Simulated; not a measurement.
# Li2ThN2: checks on the settings of a gradient run, part 2 of 4

Aim: follow the field gradients at the nuclei of Li2ThN2 through further changes. The cell is a structure deposited in the COD. Its positions were relaxed in an earlier run. Planned: a check of preconditioner with hubbard; a check of hubbard with kind; a check of method with width; a check of accuracy.

DFT, PBE, plane-wave PAW, default files, scalar-relativistic, as far as a step names no other. Earlier steps stand in the parts before.

**3. Settings changed: hamiltonian.hubbard changed, scf.eigensolver.kind = davidson**

input.yaml reads:

```yaml
crystal:
  lattice:
    - [6.397999769, 0.0, 0.0]
    - [-3.1989998845, 5.5408303334, 0.0]
    - [0.0, 0.0, 5.547]
  atoms:
    - { symbol: Li, position: [0.3677242772, 0.0570237601, 0.5898772498] }
    - { symbol: Li, position: [0.9429762399, 0.3107005171, 0.5898772498] }
    - { symbol: Li, position: [0.6892994829, 0.6322757228, 0.5898772498] }
    - { symbol: Li, position: [0.6322757228, 0.9429762399, 0.4101227502] }
    - { symbol: Li, position: [0.0570237601, 0.6892994829, 0.4101227502] }
    - { symbol: Li, position: [0.3107005171, 0.3677242772, 0.4101227502] }
    - { symbol: Th, position: [0.0, 0.0, 0.0] }
    - { symbol: Th, position: [0.3333333333, 0.6666666667, -0.028165362] }
    - { symbol: Th, position: [0.6666666667, 0.3333333333, 1.028165362] }
    - { symbol: "N", position: [0.3302015797, -0.0115734089, 0.2275135305] }
    - { symbol: "N", position: [1.0115734089, 0.3417749886, 0.2275135305] }
    - { symbol: "N", position: [0.6582250114, 0.6697984203, 0.2275135305] }
    - { symbol: "N", position: [0.6697984203, 1.0115734089, 0.7724864695] }
    - { symbol: "N", position: [-0.0115734089, 0.6582250114, 0.7724864695] }
    - { symbol: "N", position: [0.3417749886, 0.3302015797, 0.7724864695] }
kpoints:
  mp_grid: { grid: [4, 4, 4] }
scf:
  occupations: { method: fermi_dirac, width: 0.02 }
  eigensolver: { kind: davidson }
hamiltonian:
  xc: pbe
  pseudopotentials: { kind: paw }
  hubbard: { sites: [{ species: Th, l: f, u_eff: 6.0 }], double_counting: fll }
output:
  forces: true
  stress: true
  populations: true
  efg:
    quadrupole_moments_barn: { Li: -0.0401, "N": 0.02044 }
    contact_densities: true
```

Run with:

```console
> dft run input.yaml --threads 1 --pin off --max-ram 3072MiB --backend cpu --events-out ev --progress --plain --runs-dir out
```

The log of the run:

```text
Warning: RAYON_NUM_THREADS=1 ignored (pool sized by the plan → 1); use --threads N
Li: projections on atomic orbitals take those of the free atom 1s2 2s1, of charge +0.00 (hamiltonian.pseudopotentials.projection_atoms); the dataset's partial waves leave at most 8.9e-11 of an orbital's norm unspanned inside its sphere
Th: projections on atomic orbitals take those of the free atom [Xe 4f14 5d10] 5f0 6s2 6p6 6d2 7s2, of charge +0.00 (hamiltonian.pseudopotentials.projection_atoms); the dataset's partial waves leave at most 9.8e-5 of an orbital's norm unspanned inside its sphere
N: projections on atomic orbitals take those of the free atom [He] 2s2 2p3, of charge +0.00 (hamiltonian.pseudopotentials.projection_atoms); the dataset's partial waves leave at most 9.3e-9 of an orbital's norm unspanned inside its sphere
Th: output.efg is read without spin–orbit coupling, which moves field gradients at and beside such atoms by some per cent and up to a factor of two; PAW files take it under magnetization.noncollinear and magnetization.spin_orbit
Engine: dft, x86_64-unknown-linux-gnu
Pseudopotentials: kind: paw
Pseudopotential: Li, paw, valence charge 3, recommended cutoff 420 eV (normal), Li.paw
Pseudopotential: Th, paw, valence charge 12, recommended cutoff 420 eV (normal), Th.paw
Pseudopotential: N, paw, valence charge 5, recommended cutoff 420 eV (normal), N.paw
Functional definition: PBE
  parameter kappa = 0.804
  parameter beta = 0.06672455060314922
  exchange = pbe_x(kappa = kappa, mu = beta*pi^2/3)
  correlation = pbe_c(beta = beta)
davidson cushion auto → on  (block headroom 15 < Hubbard manifold empty extent 21; pin scf.eigensolver.cushion to override)
Crystal: 15 atoms, lattice volume = 196.642 Å³
Basis set: ecut = 420 eV, 3871 PW (Γ), exchange–correlation on 90×90×80 points (8 copies of the dense FFT grid, shifted against one another)
Bands: 57, of which v1, the nominal top of the filled ones, is band 42 counted from 1 (41 counted from 0)
Symmetry: 6 space group operations
Space group: P-3 (ITA 147), of the structure as read, at distance tolerance 5.8e-5 Å
k-points: 14 of 64
Non-local potential: Li, projectors of the file, l = 0: 3, l = 1: 2, l = 2: 1
Non-local potential: Th, projectors of the file, l = 0: 3, l = 1: 2, l = 2: 2, l = 3: 3
Non-local potential: N, projectors of the file, l = 0: 2, l = 1: 2, l = 2: 1
PAW form: soft (Blöchl's): semilocal exchange-correlation on the pseudo side does not see the compensation charge
PAW one-centre angular grid: Li, 110 points (default); XC on 64 Gauss nodes
PAW one-centre angular grid: Th, 590 points (default); XC on 64 Gauss nodes
PAW one-centre angular grid: N, 110 points (default); XC on 64 Gauss nodes
Initial density: superposition of atomic densities (chi_scale 0.1, normalization cell, long waves of neutral atoms under a Hubbard term (reshape's long-wave potential 0.00 eV rms, cloud 2.77 Å wide))
Initial wavefunctions: pseudopotential atomic-orbital guess
Functional: x = pbe(κ = 0.804, μ = 0.2195149727645171), c = pbe(β = 0.06672455060314922)
iter 1 solved again at ethr=1.33e-2 eV; its pass at ethr=1.00e-1 eV (dr2=1.12e1 eV) is discarded
SCF iter   1: F=—  HF=-43246.313581 eV  |F-HF|=—  |Δ(HF+E_count)|=         —  Δρ=5.91e-2  dr2=1.11e1  ethr=1.33e-2  ⟨swp⟩=3.7  Hψ=4595  notcnv=0
preconditioner: auto → Resta (q_TF=auto, 2.368 Å⁻¹)  ε∞=3.9  [insulator: Δε(μ)=2.697 eV  Ē_g=12.593 eV  σ=0.020 eV  W_gap=1.00  n_scr=46 (ndim 8)  ℏωp=21.5 eV  f_vac=0.000  D(μ)=0.00/eV (n_scr^D=0)  ε∞_Penn≈3.9]
SCF iter   2: F=—  HF=-43244.267688 eV  |F-HF|=—  |Δ(HF+E_count)|=    2.05e0  Δρ=3.53e-2  dr2=1.39e0  ethr=1.33e-2  ⟨swp⟩=4.1  Hψ=2198  notcnv=0
SCF iter   3: F=—  HF=-43244.157515 eV  |F-HF|=—  |Δ(HF+E_count)|=   1.10e-1  Δρ=1.54e-2  dr2=4.21e-1  ethr=1.66e-3  ⟨swp⟩=5.4  Hψ=2387  notcnv=0  defer=8
SCF iter   4: F=—  HF=-43244.159785 eV  |F-HF|=—  |Δ(HF+E_count)|=   2.27e-3  Δρ=6.96e-3  dr2=1.10e-1  ethr=5.01e-4  ⟨swp⟩=3.1  Hψ=1806  notcnv=0  defer=2
iter 5 solved again at ethr=1.16e-5 eV; its pass at ethr=1.31e-4 eV (dr2=9.71e-3 eV) is discarded
SCF iter   5: F=—  HF=-43244.160283 eV  |F-HF|=—  |Δ(HF+E_count)|=   4.98e-4  Δρ=1.71e-3  dr2=9.50e-3  ethr=1.16e-5  ⟨swp⟩=4.4  Hψ=4275  notcnv=0
SCF iter   6: F=—  HF=-43244.160896 eV  |F-HF|=—  |Δ(HF+E_count)|=   6.12e-4  Δρ=2.72e-4  dr2=1.77e-4  ethr=1.13e-5  ⟨swp⟩=5.2  Hψ=2508  notcnv=0
SCF iter   7: F=—  HF=-43244.160836 eV  |F-HF|=—  |Δ(HF+E_count)|=   6.01e-5  Δρ=1.08e-4  dr2=2.70e-5  ethr=2.10e-7  ⟨swp⟩=4.4  Hψ=2180  notcnv=0
SCF iter   8: F=—  HF=-43244.160835 eV  |F-HF|=—  |Δ(HF+E_count)|=   1.58e-7  Δρ=2.02e-5  dr2=1.03e-6  ethr=3.22e-8  ⟨swp⟩=3.6  Hψ=1782  notcnv=0
SCF iter   9: F=—  HF=-43244.160836 eV  |F-HF|=—  |Δ(HF+E_count)|=   7.11e-7  Δρ=9.08e-6  dr2=2.34e-7  ethr=1.22e-9  ⟨swp⟩=5.0  Hψ=2712  notcnv=0
SCF iter  10: F=-43244.160836 eV  HF=-43244.160836 eV  |F-HF|=4.38e-9  |Δ(HF+E_count)|=   5.59e-8  Δρ=1.43e-6  dr2=8.02e-9  ethr=2.79e-10  ⟨swp⟩=3.4  Hψ=1774  notcnv=0
SCF 1 converged in 10 iterations: F = -43244.160836 eV  dr2 = 8.02e-9
  Residual-converged pass: ⟨swp⟩=3.0  Hψ=2193  notcnv=0  max |occ|·‖R‖ = 5.5e-6 eV (tolerance 6.7e-6 eV)  dr2=5.02e-9  dr2_onsite=3.50e-10  max |Δocc| = 0.0e0
SCF converged after 10 iterations
Free energy (F): -43244.160836 eV
Harris-Foulkes:  -43244.160836 eV  (|F-HF|=4.38e-9)
Internal energy: -43244.160836 eV  (E = F + TS)
E sigma→0 (E₀):  -43244.160836 eV
Fermi energy:    10.663060 eV
--- Per-component energies (eV) ---
  E_band       = -449.323182
  E_kinetic    = 1594.915768
  E_local      = -2977.919508  (includes V_loc(G=0)·N_el)
  E_nonlocal   = 538.084150
  E_hartree    = 899.026700
  E_xc         = -1603.191369
  E_vxc        = -1088.067105  (∫ρ·V_xc dr)
  E_hubbard    = 3.762159  (on-site DFT+U / exact-exchange correction)
  E_vhub       = 3.596257  (the Hubbard potential's part of the band-sum identity)
  E_paw        = -37025.039909  (= ΣΔE_a)
  E_vpaw       = -317.988085  (= ΣTr[D̂ρ^β])
  E_aug_tail   = 0.000690  (compensation charges beyond the density's cutoff)
  E_ewald      = -4673.799518
  E_smearing   = -0.000000  (= −TS)
  E_closure    = 0.000000  (closes the sum)
  Σ components = -43244.160836   (vs F -43244.160836, Δ=0.00e0)
--- Forces (eV/Å), atoms counted from 1 ---
  atom   1  Li    -0.00624476     0.00666426    -0.06138751
  atom   2  Li    -0.00264904    -0.00874025    -0.06138751
  atom   3  Li     0.00889380     0.00207599    -0.06138751
  atom   4  Li     0.00624476    -0.00666426     0.06138751
  atom   5  Li     0.00264904     0.00874025     0.06138751
  atom   6  Li    -0.00889380    -0.00207599     0.06138751
  atom   7  Th     0.00000000    -0.00000000     0.00000000
  atom   8  Th     0.00000000     0.00000000    -0.15152169
  atom   9  Th    -0.00000000    -0.00000000     0.15152169
  atom  10  N      0.00897319    -0.04541138     0.49207678
  atom  11  N      0.03484081     0.03047670     0.49207678
  atom  12  N     -0.04381400     0.01493468     0.49207678
  atom  13  N     -0.00897319     0.04541138    -0.49207678
  atom  14  N     -0.03484081    -0.03047670    -0.49207678
  atom  15  N      0.04381400    -0.01493468    -0.49207678
  max |Σ_I F_I| component: 1.11e-16 eV/Å
--- Stress (GPa, compression-positive) ---
        4.910238      -0.000000      -0.000000
        0.000000       4.910238       0.000000
       -0.000000       0.000000       2.930902
  P = ⅓ Tr σ = 4.2505 GPa (42.505 kbar)
--- PAW observables at the nuclei: V_zz in 10²¹ V/m², potentials from the cell's mean, atoms counted from 1 ---
  atom   1  Li V_zz =    +0.246819   η = 0.9794   by run symmetry: allowed   C_q = -0.2393 MHz
            electrostatic potential = -174.720628 V   contact ρ = 94.663061 e/Å³
  atom   2  Li V_zz =    +0.246819   η = 0.9794   by run symmetry: allowed   C_q = -0.2393 MHz
            electrostatic potential = -174.720628 V   contact ρ = 94.663060 e/Å³
  atom   3  Li V_zz =    +0.246819   η = 0.9794   by run symmetry: allowed   C_q = -0.2393 MHz
            electrostatic potential = -174.720628 V   contact ρ = 94.663058 e/Å³
  atom   4  Li V_zz =    +0.246819   η = 0.9794   by run symmetry: allowed   C_q = -0.2393 MHz
            electrostatic potential = -174.720628 V   contact ρ = 94.663061 e/Å³
  atom   5  Li V_zz =    +0.246819   η = 0.9794   by run symmetry: allowed   C_q = -0.2393 MHz
            electrostatic potential = -174.720628 V   contact ρ = 94.663060 e/Å³
  atom   6  Li V_zz =    +0.246819   η = 0.9794   by run symmetry: allowed   C_q = -0.2393 MHz
            electrostatic potential = -174.720628 V   contact ρ = 94.663058 e/Å³
  atom   7  Th V_zz =   +28.133878   η = 0.0000   by run symmetry: allowed
            electrostatic potential = -20414.633459 V   contact ρ = 31074815.451721 e/Å³
  atom   8  Th V_zz =   +29.854627   η = 0.0000   by run symmetry: allowed
            electrostatic potential = -20414.877443 V   contact ρ = 31074822.225111 e/Å³
  atom   9  Th V_zz =   +29.854627   η = 0.0000   by run symmetry: allowed
            electrostatic potential = -20414.877443 V   contact ρ = 31074822.225111 e/Å³
  atom  10  N  V_zz =    -1.051913   η = 0.2239   by run symmetry: allowed   C_q = -0.5199 MHz
            electrostatic potential = -519.559091 V   contact ρ = 1416.007012 e/Å³
  atom  11  N  V_zz =    -1.051913   η = 0.2239   by run symmetry: allowed   C_q = -0.5199 MHz
            electrostatic potential = -519.559091 V   contact ρ = 1416.007012 e/Å³
  atom  12  N  V_zz =    -1.051913   η = 0.2239   by run symmetry: allowed   C_q = -0.5199 MHz
            electrostatic potential = -519.559091 V   contact ρ = 1416.007012 e/Å³
  atom  13  N  V_zz =    -1.051913   η = 0.2239   by run symmetry: allowed   C_q = -0.5199 MHz
            electrostatic potential = -519.559091 V   contact ρ = 1416.007012 e/Å³
  atom  14  N  V_zz =    -1.051913   η = 0.2239   by run symmetry: allowed   C_q = -0.5199 MHz
            electrostatic potential = -519.559091 V   contact ρ = 1416.007012 e/Å³
  atom  15  N  V_zz =    -1.051913   η = 0.2239   by run symmetry: allowed   C_q = -0.5199 MHz
            electrostatic potential = -519.559091 V   contact ρ = 1416.007012 e/Å³
--- Band table (eV; the first three rows and the last of 14) ---
  k-point 0: bands = ["-34.9826", "-34.9230", "-34.9230", "-34.9178", "-34.9178", "-34.8683", "-28.6963", "-28.5213", "-28.4597", "-7.5946", "-7.5946", "-7.5483", "-7.5483", "-7.4932", "-6.6426", "-6.6000", "-5.9746", "-5.9746", "-2.8799", "-1.5753", "-1.5753", "-1.5302", "-1.5302", "-0.8146", "5.9550", "6.8210", "6.8560", "7.1445", "7.1445", "7.4231", "7.4231", "7.4910", "7.4910", "8.3970", "8.3970", "8.4343", "8.4343", "8.7780", "9.2685", "9.2685", "9.4892", "9.6039", "12.2280", "12.3365", "12.4867", "13.5568", "13.5568", "13.9450", "13.9450", "14.1109", "14.1109", "14.7147", "14.9835", "15.8594", "15.8594", "16.0200", "16.0200"]
  k-point 1: bands = ["-34.9824", "-34.9232", "-34.9232", "-34.9180", "-34.9180", "-34.8686", "-28.6963", "-28.5213", "-28.4597", "-7.5950", "-7.5950", "-7.5482", "-7.5482", "-7.5050", "-6.6524", "-6.6096", "-5.9743", "-5.9743", "-2.8387", "-1.5896", "-1.5896", "-1.5277", "-1.5277", "-0.8583", "6.2355", "7.1749", "7.1941", "7.1941", "7.2114", "7.5138", "7.5138", "7.5769", "7.5769", "8.2547", "8.3267", "8.3267", "8.3832", "8.3832", "9.1888", "9.1888", "9.2214", "9.2282", "12.4372", "12.7147", "13.0280", "13.4726", "13.4726", "13.8702", "13.8702", "13.9817", "13.9817", "14.6382", "15.1128", "15.3139", "15.3973", "15.8493", "15.8493"]
  k-point 2: bands = ["-34.9823", "-34.9235", "-34.9235", "-34.9182", "-34.9182", "-34.8688", "-28.6963", "-28.5213", "-28.4597", "-7.5953", "-7.5953", "-7.5480", "-7.5480", "-7.5166", "-6.6621", "-6.6191", "-5.9740", "-5.9740", "-2.7959", "-1.6020", "-1.6020", "-1.5271", "-1.5271", "-0.9037", "6.7969", "7.2398", "7.2398", "7.4253", "7.6494", "7.6494", "7.6677", "7.6677", "7.7797", "7.7848", "8.2202", "8.2202", "8.3202", "8.3202", "8.6343", "8.7622", "9.1180", "9.1180", "12.8907", "13.3930", "13.3930", "13.4755", "13.7913", "13.7946", "13.7946", "13.8423", "13.8423", "14.0357", "14.5632", "14.6681", "15.1091", "15.4517", "15.8313"]
  k-point 13: bands = ["-34.9658", "-34.9491", "-34.9471", "-34.8957", "-34.8951", "-34.8813", "-28.6735", "-28.5189", "-28.4929", "-7.9341", "-7.9158", "-7.3596", "-7.1114", "-6.8702", "-6.8156", "-6.4279", "-6.4134", "-6.1764", "-2.3809", "-2.3771", "-2.0313", "-1.2582", "-0.8823", "-0.8681", "6.3860", "6.4211", "6.5061", "6.9659", "7.0566", "7.3026", "7.4620", "7.5301", "7.5747", "8.0977", "8.6816", "8.7419", "9.0293", "9.0507", "9.1161", "9.1813", "9.3171", "9.3799", "12.3631", "12.4953", "12.7524", "13.2640", "13.3661", "13.5823", "14.2995", "14.4767", "14.7371", "14.8358", "15.2255", "15.2869", "15.7892", "15.8022", "15.9245"]
Occupation matrices written to <dir>
--- Löwdin populations: 15 sites ---
  site symbol       q [e]
     0     Li      2.3297
     1     Li      2.3297
     2     Li      2.3297
     3     Li      2.3297
     4     Li      2.3297
     5     Li      2.3297
     6     Th     11.2603
     7     Th     11.3327
     8     Th     11.3327
     9      N      5.9140
    10      N      5.9140
    11      N      5.9140
    12      N      5.9140
    13      N      5.9140
    14      N      5.9140
  spilling = 0.007284 (of n_electrons = 84.000000)
```

It took 19 s on 1 thread of an x86-64 CPU, shared host; peak memory 0.73 GiB.

At the end: gap on the mesh 2.09 eV, largest force 0.494 eV/Å, pressure 4.3 GPa.

Against step 1 (V_zz in 10²¹ V/m²):

```csv
site,atoms,"V_zz, PBE relaxed","V_zz, new settings","η, PBE relaxed","η, new settings"
Li,"1, 2, 3, …",0.25,0.25,0.99,0.98
Th7,7,32.9,28.1,0.00,0.00
Th8,"8, 9",35.2,29.9,0.00,0.00
N,"10, 11, 12, …",-1.13,-1.05,0.54,0.22
```

The sizes of the gradients above 0.15 moved by 11 % in the median, 15 % at the site that moves most (small gradients counted from 0.15; Th8, 35.2 to 29.9).

[end of part 2 of 4]
